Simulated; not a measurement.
# ZrAl4C4: gradients and densities at the nuclei

Aim: the electric field gradients, contact densities and, where there is spin, contact fields at the nuclei of ZrAl4C4, and how far they depend on positions and on the level of theory. The cell is a computed entry of the Materials Project. Planned: a single point, then r2SCAN, then a check of width with method.

Program: an electronic-structure code. Level of theory: DFT, PBE, plane-wave PAW, default files, scalar-relativistic, as far as a step names no other. These are calculated values, not measurements.

### Step 1. The starting structure

Symmetry: P-3m1, No. 164, trigonal system. Conventional cell: a = 3.356 Å, b = 3.356 Å, c = 22.108 Å, α = 90.00°, β = 90.00°, γ = 120.00°. Around Zr (site symmetry 3m) lie 6 C at 2.37 to 2.39 Å. Al (site symmetry 3m) has 4 C at 1.95 to 2.18 Å as nearest neighbours. Al (site symmetry 3m) has 4 C at 1.95 to 2.13 Å as nearest neighbours. Al (site symmetry 3m) is surrounded by 4 C at 1.97 to 2.17 Å. Al (site symmetry 3m) is surrounded by 4 C at 1.96 to 2.19 Å. C (site symmetry -3m) has 6 Al at 2.18 Å as nearest neighbours. Around C (site symmetry 3m) lie 5 Al at 1.95 to 2.17 Å. C (site symmetry -3m) has 6 Zr at 2.37 Å as nearest neighbours. Only part of the 10 independent sites is listed.

Coordinates:

```xyz
18
Lattice="3.3557 0.0000 0.0000 -1.6778 2.9061 0.0000 0.0000 0.0000 22.1081" Properties=species:S:1:pos:R:3 pbc="T T T"
Zr    0.0000    1.9374    1.3571
Zr    1.6778    0.9687   20.7510
Al    0.0000    1.9374   12.0492
Al    1.6778    0.9687   10.0588
Al    0.0000    0.0000   18.4542
Al    0.0000    0.0000    3.6538
Al    0.0000    0.0000   14.3361
Al    0.0000    0.0000    7.7720
Al    0.0000    1.9374   16.1924
Al    1.6778    0.9687    5.9157
C     0.0000    0.0000   11.0540
C     0.0000    0.0000   16.5044
C     0.0000    0.0000    0.0000
C     1.6778    0.9687    8.1056
C     0.0000    0.0000    5.6037
C     1.6778    0.9687    2.7648
C     0.0000    1.9374   19.3433
C     0.0000    1.9374   14.0025
```

### Step 2. First run, atoms as given

input.yaml

```yaml
crystal:
  lattice:
    - [3.3556915503, 0.0, 0.0]
    - [-1.6778457751, 2.9061141298, 0.0]
    - [0.0, 0.0, 22.108068]
  atoms:
    - { symbol: Zr, position: [0.3333333333, 0.6666666667, 0.061383] }
    - { symbol: Zr, position: [0.6666666667, 0.3333333333, 0.938617] }
    - { symbol: Al, position: [0.3333333333, 0.6666666667, 0.545015] }
    - { symbol: Al, position: [0.6666666667, 0.3333333333, 0.454985] }
    - { symbol: Al, position: [0.0, 0.0, 0.834729] }
    - { symbol: Al, position: [0.0, 0.0, 0.165271] }
    - { symbol: Al, position: [0.0, 0.0, 0.648455] }
    - { symbol: Al, position: [0.0, 0.0, 0.351545] }
    - { symbol: Al, position: [0.3333333333, 0.6666666667, 0.73242] }
    - { symbol: Al, position: [0.6666666667, 0.3333333333, 0.26758] }
    - { symbol: C, position: [0.0, 0.0, 0.5] }
    - { symbol: C, position: [0.0, 0.0, 0.746532] }
    - { symbol: C, position: [0.0, 0.0, 0.0] }
    - { symbol: C, position: [0.6666666667, 0.3333333333, 0.366636] }
    - { symbol: C, position: [0.0, 0.0, 0.253468] }
    - { symbol: C, position: [0.6666666667, 0.3333333333, 0.125057] }
    - { symbol: C, position: [0.3333333333, 0.6666666667, 0.874943] }
    - { symbol: C, position: [0.3333333333, 0.6666666667, 0.633364] }
kpoints:
  mp_grid: { grid: [10, 10, 2] }
scf:
  occupations: { method: fermi_dirac, width: 0.02 }
hamiltonian:
  xc: pbe
  pseudopotentials: { kind: paw }
output:
  forces: true
  stress: true
  populations: true
  efg:
    quadrupole_moments_barn: { Zr: -0.176, Al: 0.1466 }
    contact_densities: true
```

Started as:

```sh
$ dft run input.yaml --threads 1 --pin off --max-ram 2560MiB --backend cpu --events-out ev --progress --plain --runs-dir out
```

Standard output:

```text
Warning: RAYON_NUM_THREADS=1 ignored (pool sized by the plan → 1); use --threads N
Zr: output.efg is read without spin–orbit coupling, which moves field gradients at and beside such atoms by some per cent and up to a factor of two; PAW files take it under magnetization.noncollinear and magnetization.spin_orbit
Engine: dft, aarch64-unknown-linux-gnu
Pseudopotentials: kind: paw
Pseudopotential: Zr, paw, valence charge 12, recommended cutoff 420 eV (normal), Zr.paw
Pseudopotential: Al, paw, valence charge 3, recommended cutoff 420 eV (normal), Al.paw
Pseudopotential: C, paw, valence charge 4, recommended cutoff 420 eV (normal), C.paw
Functional definition: PBE
  parameter kappa = 0.804
  parameter beta = 0.06672455060314922
  exchange = pbe_x(kappa = kappa, mu = beta*pi^2/3)
  correlation = pbe_c(beta = beta)
Crystal: 18 atoms, lattice volume = 215.598 Å³
Basis set: ecut = 420 eV, 4249 PW (Γ), exchange–correlation on 48×48×300 points (8 copies of the dense FFT grid, shifted against one another)
Bands: 58, of which v1, the nominal top of the filled ones, is band 40 counted from 1 (39 counted from 0)
Symmetry: 12 space group operations
Space group: P-3m1 (ITA 164), of the structure as read, at distance tolerance 6.0e-5 Å
k-points: 28 of 200
Non-local potential: Zr, projectors of the file, l = 0: 3, l = 1: 2, l = 2: 2, l = 3: 2
Non-local potential: Al, projectors of the file, l = 0: 2, l = 1: 2, l = 2: 1
Non-local potential: C, projectors of the file, l = 0: 2, l = 1: 2, l = 2: 1
PAW form: soft (Blöchl's): semilocal exchange-correlation on the pseudo side does not see the compensation charge
PAW one-centre angular grid: Zr, 590 points (default); XC on 64 Gauss nodes
PAW one-centre angular grid: Al, 110 points (default); XC on 64 Gauss nodes
PAW one-centre angular grid: C, 110 points (default); XC on 64 Gauss nodes
Initial density: superposition of atomic densities (neutral atoms: chi_scale 0, normalization atom), corrected by the library's trained network
Initial wavefunctions: pseudopotential atomic-orbital guess
Functional: x = pbe(κ = 0.804, μ = 0.2195149727645171), c = pbe(β = 0.06672455060314922)
SCF iter   1: F=—  HF=-14679.975139 eV  |F-HF|=—  |Δ(HF+E_count)|=         —  Δρ=2.79e-3  dr2=4.72e-1  ethr=1.77e-3  ⟨swp⟩=6.1  Hψ=7464  notcnv=0  defer=36
preconditioner: auto → Resta (q_TF=auto, 2.313 Å⁻¹)  ε∞=5.8  [insulator: Δε(μ)=0.080 eV  Ē_g=9.210 eV  σ=0.020 eV  W_gap=0.60  n_scr=46 (ndim 8)  ℏωp=20.2 eV  f_vac=0.000  D(μ)=0.32/eV (n_scr^D=2)  ε∞_Penn≈5.8]
SCF iter   2: F=—  HF=-14679.944632 eV  |F-HF|=—  |Δ(HF+E_count)|=   3.05e-2  Δρ=1.39e-3  dr2=9.53e-2  ethr=5.90e-4  ⟨swp⟩=1.0  Hψ=1876  notcnv=0  defer=123
SCF iter   3: F=—  HF=-14679.944605 eV  |F-HF|=—  |Δ(HF+E_count)|=   2.66e-5  Δρ=1.76e-3  dr2=1.52e-1  ethr=1.19e-4  ⟨swp⟩=2.0  Hψ=1596  notcnv=0  defer=250
SCF iter   4: F=—  HF=-14679.940836 eV  |F-HF|=—  |Δ(HF+E_count)|=   3.77e-3  Δρ=6.89e-4  dr2=1.87e-2  ethr=1.19e-4  ⟨swp⟩=1.2  Hψ=1793  notcnv=0  defer=272
SCF iter   5: F=—  HF=-14679.940980 eV  |F-HF|=—  |Δ(HF+E_count)|=   1.44e-4  Δρ=6.59e-4  dr2=2.41e-2  ethr=2.34e-5  ⟨swp⟩=1.0  Hψ=1380  notcnv=0  defer=320
SCF iter   6: F=—  HF=-14679.940511 eV  |F-HF|=—  |Δ(HF+E_count)|=   4.70e-4  Δρ=4.48e-4  dr2=1.16e-2  ethr=2.34e-5  ⟨swp⟩=1.0  Hψ=1296  notcnv=0  defer=320
SCF iter   7: F=—  HF=-14679.940138 eV  |F-HF|=—  |Δ(HF+E_count)|=   3.73e-4  Δρ=1.71e-5  dr2=5.89e-6  ethr=1.45e-5  ⟨swp⟩=1.0  Hψ=1296  notcnv=0  defer=320
SCF iter   8: F=—  HF=-14679.940623 eV  |F-HF|=—  |Δ(HF+E_count)|=   4.86e-4  Δρ=1.27e-5  dr2=6.63e-6  ethr=7.37e-9  ⟨swp⟩=2.4  Hψ=2226  notcnv=0  defer=320
SCF iter   9: F=—  HF=-14679.940623 eV  |F-HF|=—  |Δ(HF+E_count)|=   1.81e-7  Δρ=2.79e-6  dr2=3.57e-7  ethr=7.37e-9  ⟨swp⟩=1.0  Hψ=1305  notcnv=0  defer=320
SCF iter  10: F=-14679.940623 eV  HF=-14679.940623 eV  |F-HF|=6.46e-9  |Δ(HF+E_count)|=   1.01e-8  Δρ=5.12e-7  dr2=6.72e-9  ethr=1.25e-10  ⟨swp⟩=10.8  Hψ=6695  notcnv=0
SCF 1 converged in 10 iterations: F = -14679.940623 eV  dr2 = 6.72e-9
SCF converged after 10 iterations
Free energy (F): -14679.940623 eV
Harris-Foulkes:  -14679.940623 eV  (|F-HF|=6.46e-9)
Internal energy: -14679.935501 eV  (E = F + TS)
E sigma→0 (E₀):  -14679.938062 eV
Entropy (-TS):   -0.005122 eV (-0.285 meV/atom)
Fermi energy:    9.635197 eV
--- Per-component energies (eV) ---
  E_band       = -60.244954
  E_kinetic    = 1580.484692
  E_local      = -7527.867713  (includes V_loc(G=0)·N_el)
  E_nonlocal   = 448.105929
  E_hartree    = 3391.758963
  E_xc         = -1037.308953
  E_vxc        = -1105.406812  (∫ρ·V_xc dr)
  E_paw        = -10437.967179  (= ΣΔE_a)
  E_vpaw       = -239.086952  (= ΣTr[D̂ρ^β])
  E_aug_tail   = 0.000086  (compensation charges beyond the density's cutoff)
  E_ewald      = -1097.141325
  E_smearing   = -0.005122  (= −TS)
  E_closure    = 0.000000  (closes the sum)
  Σ components = -14679.940623   (vs F -14679.940623, Δ=0.00e0)
--- Forces (eV/Å), atoms counted from 1 ---
  atom   1  Zr    -0.00000000     0.00000000    -0.01083139
  atom   2  Zr     0.00000000    -0.00000000     0.01083139
  atom   3  Al    -0.00000000     0.00000000     0.43950235
  atom   4  Al    -0.00000000    -0.00000000    -0.43950235
  atom   5  Al     0.00000000    -0.00000000    -0.00331664
  atom   6  Al    -0.00000000     0.00000000     0.00331664
  atom   7  Al     0.00000000    -0.00000000     0.05232622
  atom   8  Al    -0.00000000     0.00000000    -0.05232622
  atom   9  Al    -0.00000000     0.00000000     0.05393599
  atom  10  Al     0.00000000    -0.00000000    -0.05393599
  atom  11  C      0.00000000     0.00000000     0.00000000
  atom  12  C     -0.00000000     0.00000000     0.00185909
  atom  13  C     -0.00000000     0.00000000     0.00000000
  atom  14  C     -0.00000000     0.00000000     0.42962858
  atom  15  C      0.00000000    -0.00000000    -0.00185909
  atom  16  C      0.00000000    -0.00000000    -0.08891591
  atom  17  C     -0.00000000     0.00000000     0.08891591
  atom  18  C      0.00000000    -0.00000000    -0.42962858
  max |Σ_I F_I| component: 1.11e-16 eV/Å
--- Stress (GPa, compression-positive) ---
       -0.344892       0.000000      -0.000000
        0.000000      -0.344892       0.000000
       -0.000000       0.000000      -0.928393
  P = ⅓ Tr σ = -0.5394 GPa (-5.394 kbar)
--- PAW observables at the nuclei: V_zz in 10²¹ V/m², potentials from the cell's mean, atoms counted from 1 ---
  atom   1  Zr V_zz =    +0.199120   η = 0.0000   by run symmetry: allowed   C_q = -0.8474 MHz
            electrostatic potential = -5924.006103 V   contact ρ = 490519.775737 e/Å³
  atom   2  Zr V_zz =    +0.199120   η = 0.0000   by run symmetry: allowed   C_q = -0.8474 MHz
            electrostatic potential = -5924.006103 V   contact ρ = 490519.775737 e/Å³
  atom   3  Al V_zz =    -3.664226   η = 0.0000   by run symmetry: allowed   C_q = -12.9888 MHz
            electrostatic potential = -1231.055130 V   contact ρ = 10082.700578 e/Å³
  atom   4  Al V_zz =    -3.664226   η = 0.0000   by run symmetry: allowed   C_q = -12.9888 MHz
            electrostatic potential = -1231.055130 V   contact ρ = 10082.700578 e/Å³
  atom   5  Al V_zz =    -3.047123   η = 0.0000   by run symmetry: allowed   C_q = -10.8014 MHz
            electrostatic potential = -1231.854830 V   contact ρ = 10082.142051 e/Å³
  atom   6  Al V_zz =    -3.047123   η = 0.0000   by run symmetry: allowed   C_q = -10.8014 MHz
            electrostatic potential = -1231.854830 V   contact ρ = 10082.142051 e/Å³
  atom   7  Al V_zz =    +4.461692   η = 0.0000   by run symmetry: allowed   C_q = +15.8157 MHz
            electrostatic potential = -1233.048935 V   contact ρ = 10082.750183 e/Å³
  atom   8  Al V_zz =    +4.461692   η = 0.0000   by run symmetry: allowed   C_q = +15.8157 MHz
            electrostatic potential = -1233.048935 V   contact ρ = 10082.750183 e/Å³
  atom   9  Al V_zz =    +4.944899   η = 0.0000   by run symmetry: allowed   C_q = +17.5285 MHz
            electrostatic potential = -1233.100287 V   contact ρ = 10082.818118 e/Å³
  atom  10  Al V_zz =    +4.944899   η = 0.0000   by run symmetry: allowed   C_q = +17.5285 MHz
            electrostatic potential = -1233.100287 V   contact ρ = 10082.818118 e/Å³
  atom  11  C  V_zz =    -0.751409   η = 0.0000   by run symmetry: allowed
            electrostatic potential = -417.370791 V   contact ρ = 867.667989 e/Å³
  atom  12  C  V_zz =    +1.243190   η = 0.0000   by run symmetry: allowed
            electrostatic potential = -419.524551 V   contact ρ = 867.392157 e/Å³
  atom  13  C  V_zz =    -0.158953   η = 0.0000   by run symmetry: allowed
            electrostatic potential = -418.096515 V   contact ρ = 869.606045 e/Å³
  atom  14  C  V_zz =    +1.084757   η = 0.0000   by run symmetry: allowed
            electrostatic potential = -419.431490 V   contact ρ = 867.408786 e/Å³
  atom  15  C  V_zz =    +1.243190   η = 0.0000   by run symmetry: allowed
            electrostatic potential = -419.524551 V   contact ρ = 867.392157 e/Å³
  atom  16  C  V_zz =    -0.270281   η = 0.0000   by run symmetry: allowed
            electrostatic potential = -417.923721 V   contact ρ = 868.370353 e/Å³
  atom  17  C  V_zz =    -0.270281   η = 0.0000   by run symmetry: allowed
            electrostatic potential = -417.923721 V   contact ρ = 868.370353 e/Å³
  atom  18  C  V_zz =    +1.084757   η = 0.0000   by run symmetry: allowed
            electrostatic potential = -419.431490 V   contact ρ = 867.408786 e/Å³
--- Band table (eV; the first three rows and the last of 28) ---
  k-point 0: bands = ["-38.9482", "-38.9007", "-17.3173", "-16.9221", "-16.7449", "-16.7449", "-16.7061", "-16.7061", "-3.8959", "-3.3173", "-3.1501", "-2.3738", "-2.2658", "-1.1345", "-1.1235", "-0.0003", "2.8736", "3.8610", "4.3416", "5.9128", "6.2136", "6.8612", "6.8612", "7.9777", "7.9777", "8.1770", "8.2845", "8.2917", "8.2917", "8.8861", "8.8861", "8.9007", "8.9007", "9.5190", "9.5190", "9.6246", "9.6246", "9.7512", "9.7512", "9.7536", "10.8978", "10.8978", "11.2546", "12.2920", "12.2920", "12.5809", "12.5950", "13.4507", "13.4507", "13.8585", "14.0759", "14.7809", "14.9498", "15.0979", "15.1125", "15.1125", "15.4307", "16.0417"]
  k-point 1: bands = ["-38.9482", "-38.9007", "-17.3173", "-16.9221", "-16.7449", "-16.7449", "-16.7061", "-16.7061", "-3.8955", "-3.3330", "-3.1204", "-2.4863", "-2.1299", "-1.3454", "-0.9291", "-0.0263", "2.9615", "3.5677", "4.9454", "5.1244", "6.8613", "6.8613", "7.0179", "7.3143", "7.9777", "7.9777", "8.2921", "8.2921", "8.8655", "8.8655", "8.9233", "8.9233", "8.9267", "9.5017", "9.5017", "9.5294", "9.6504", "9.6504", "9.7403", "9.7403", "10.8978", "10.8978", "11.3009", "12.2920", "12.2920", "12.5114", "12.6517", "13.4507", "13.4507", "13.9196", "14.0171", "14.7130", "15.1033", "15.1122", "15.1122", "15.1248", "15.2412", "16.2460"]
  k-point 2: bands = ["-38.9416", "-38.8962", "-17.2994", "-16.9305", "-16.7925", "-16.7619", "-16.7599", "-16.7141", "-3.7547", "-3.1835", "-3.0129", "-2.2227", "-2.1433", "-1.0304", "-1.0099", "0.0054", "3.0160", "3.9316", "4.5078", "5.9414", "5.9965", "6.9330", "6.9561", "7.2938", "7.4857", "7.9234", "7.9895", "8.0607", "8.0756", "8.4599", "8.5683", "8.6809", "8.7523", "8.7673", "9.1291", "9.1569", "9.2364", "9.5792", "9.6232", "9.6915", "10.7557", "11.3373", "11.5971", "12.1862", "12.4658", "12.9733", "13.0683", "13.3370", "13.5997", "14.1502", "14.5800", "14.6899", "15.2055", "15.2401", "15.4334", "15.5459", "15.6783", "15.9322"]
  k-point 27: bands = ["-38.8622", "-38.8561", "-17.2400", "-17.1980", "-17.1306", "-17.0309", "-16.9387", "-16.8995", "-0.9815", "-0.5998", "-0.5633", "-0.2820", "-0.2703", "-0.1502", "-0.1491", "0.2602", "2.9773", "3.6747", "3.9369", "3.9869", "4.4962", "4.5751", "4.7188", "4.8245", "5.1275", "5.3097", "5.4331", "5.6403", "6.3085", "6.5438", "6.5901", "6.8274", "7.0124", "7.0837", "7.1776", "7.3022", "7.6726", "8.1140", "8.1584", "8.3957", "11.5909", "12.0106", "12.2073", "12.3459", "12.9616", "13.1400", "13.2210", "13.8548", "13.8928", "14.1208", "14.3060", "14.8999", "15.2379", "15.3476", "15.5932", "15.7515", "15.9422", "16.2033"]
--- Löwdin populations: 18 sites ---
  site symbol       q [e]
     0     Zr     11.1515
     1     Zr     11.1515
     2     Al      2.1319
     3     Al      2.1319
     4     Al      2.2059
     5     Al      2.2059
     6     Al      2.0527
     7     Al      2.0527
     8     Al      2.0504
     9     Al      2.0504
    10      C      5.0517
    11      C      5.1780
    12      C      4.7484
    13      C      5.1735
    14      C      5.1780
    15      C      4.8933
    16      C      4.8933
    17      C      5.1735
  spilling = 0.006564 (of n_electrons = 80.000000)
```

Run time: 35 s. Hardware: 1 thread of Arm Neoverse V1, shared host; peak memory 0.64 GiB.

The run ends with no gap over 0.1 eV on the mesh, largest force 0.440 eV/Å, pressure -0.5 GPa.

Like atoms gathered into sites:

```tsv
site	atoms	first shell	V_zz (10²¹ V/m²)	η	C_Q (MHz)
Zr	1, 2	6 C at 2.37–2.39 Å	0.20	0.00	-0.847 (⁹¹Zr)
Al3	3, 4	4 C at 1.95–2.18 Å	-3.66	0.00	-13.0 (²⁷Al)
Al5	5, 6	4 C at 1.95–2.13 Å	-3.05	0.00	-10.8 (²⁷Al)
Al7	7, 8	4 C at 1.97–2.17 Å; also 1 C at 3.28 Å	4.46	0.00	15.8 (²⁷Al)
Al9	9, 10	4 C at 1.96–2.19 Å; also 1 C at 3.15 Å	4.94	0.00	17.5 (²⁷Al)
C11	11	6 Al at 2.18 Å	-0.75	0.00	–
C12	12, 15	5 Al at 1.95–2.17 Å	1.24	0.00	–
C13	13	6 Zr at 2.37 Å	-0.16	0.00	–
C14	14, 18	5 Al at 1.95–2.19 Å	1.08	0.00	–
C16	16, 17	3 Al at 2.13 Å, 3 Zr at 2.39 Å	-0.27	0.00	–
```

Conventions: |V_zz| ≥ |V_yy| ≥ |V_xx|, η = (V_xx − V_yy)/V_zz, C_Q = eQV_zz/h. Quadrupole moments are those of Pyykkö's year-2017 table. A dash under C_Q marks elements without a common quadrupolar isotope.

Direction of the V_zz axis (Cartesian unit vector):

```csv
site,atom,x,y,z
Zr,1,0.00,0.00,1.00
Al3,3,0.00,0.00,1.00
Al5,5,0.00,0.00,1.00
Al7,7,0.00,0.00,1.00
Al9,9,0.00,0.00,1.00
C11,11,0.00,0.00,1.00
C12,12,0.00,0.00,1.00
C13,13,0.00,0.00,1.00
C14,14,0.00,0.00,1.00
C16,16,0.00,0.00,1.00
```

(Continued in part 2 of 4.)
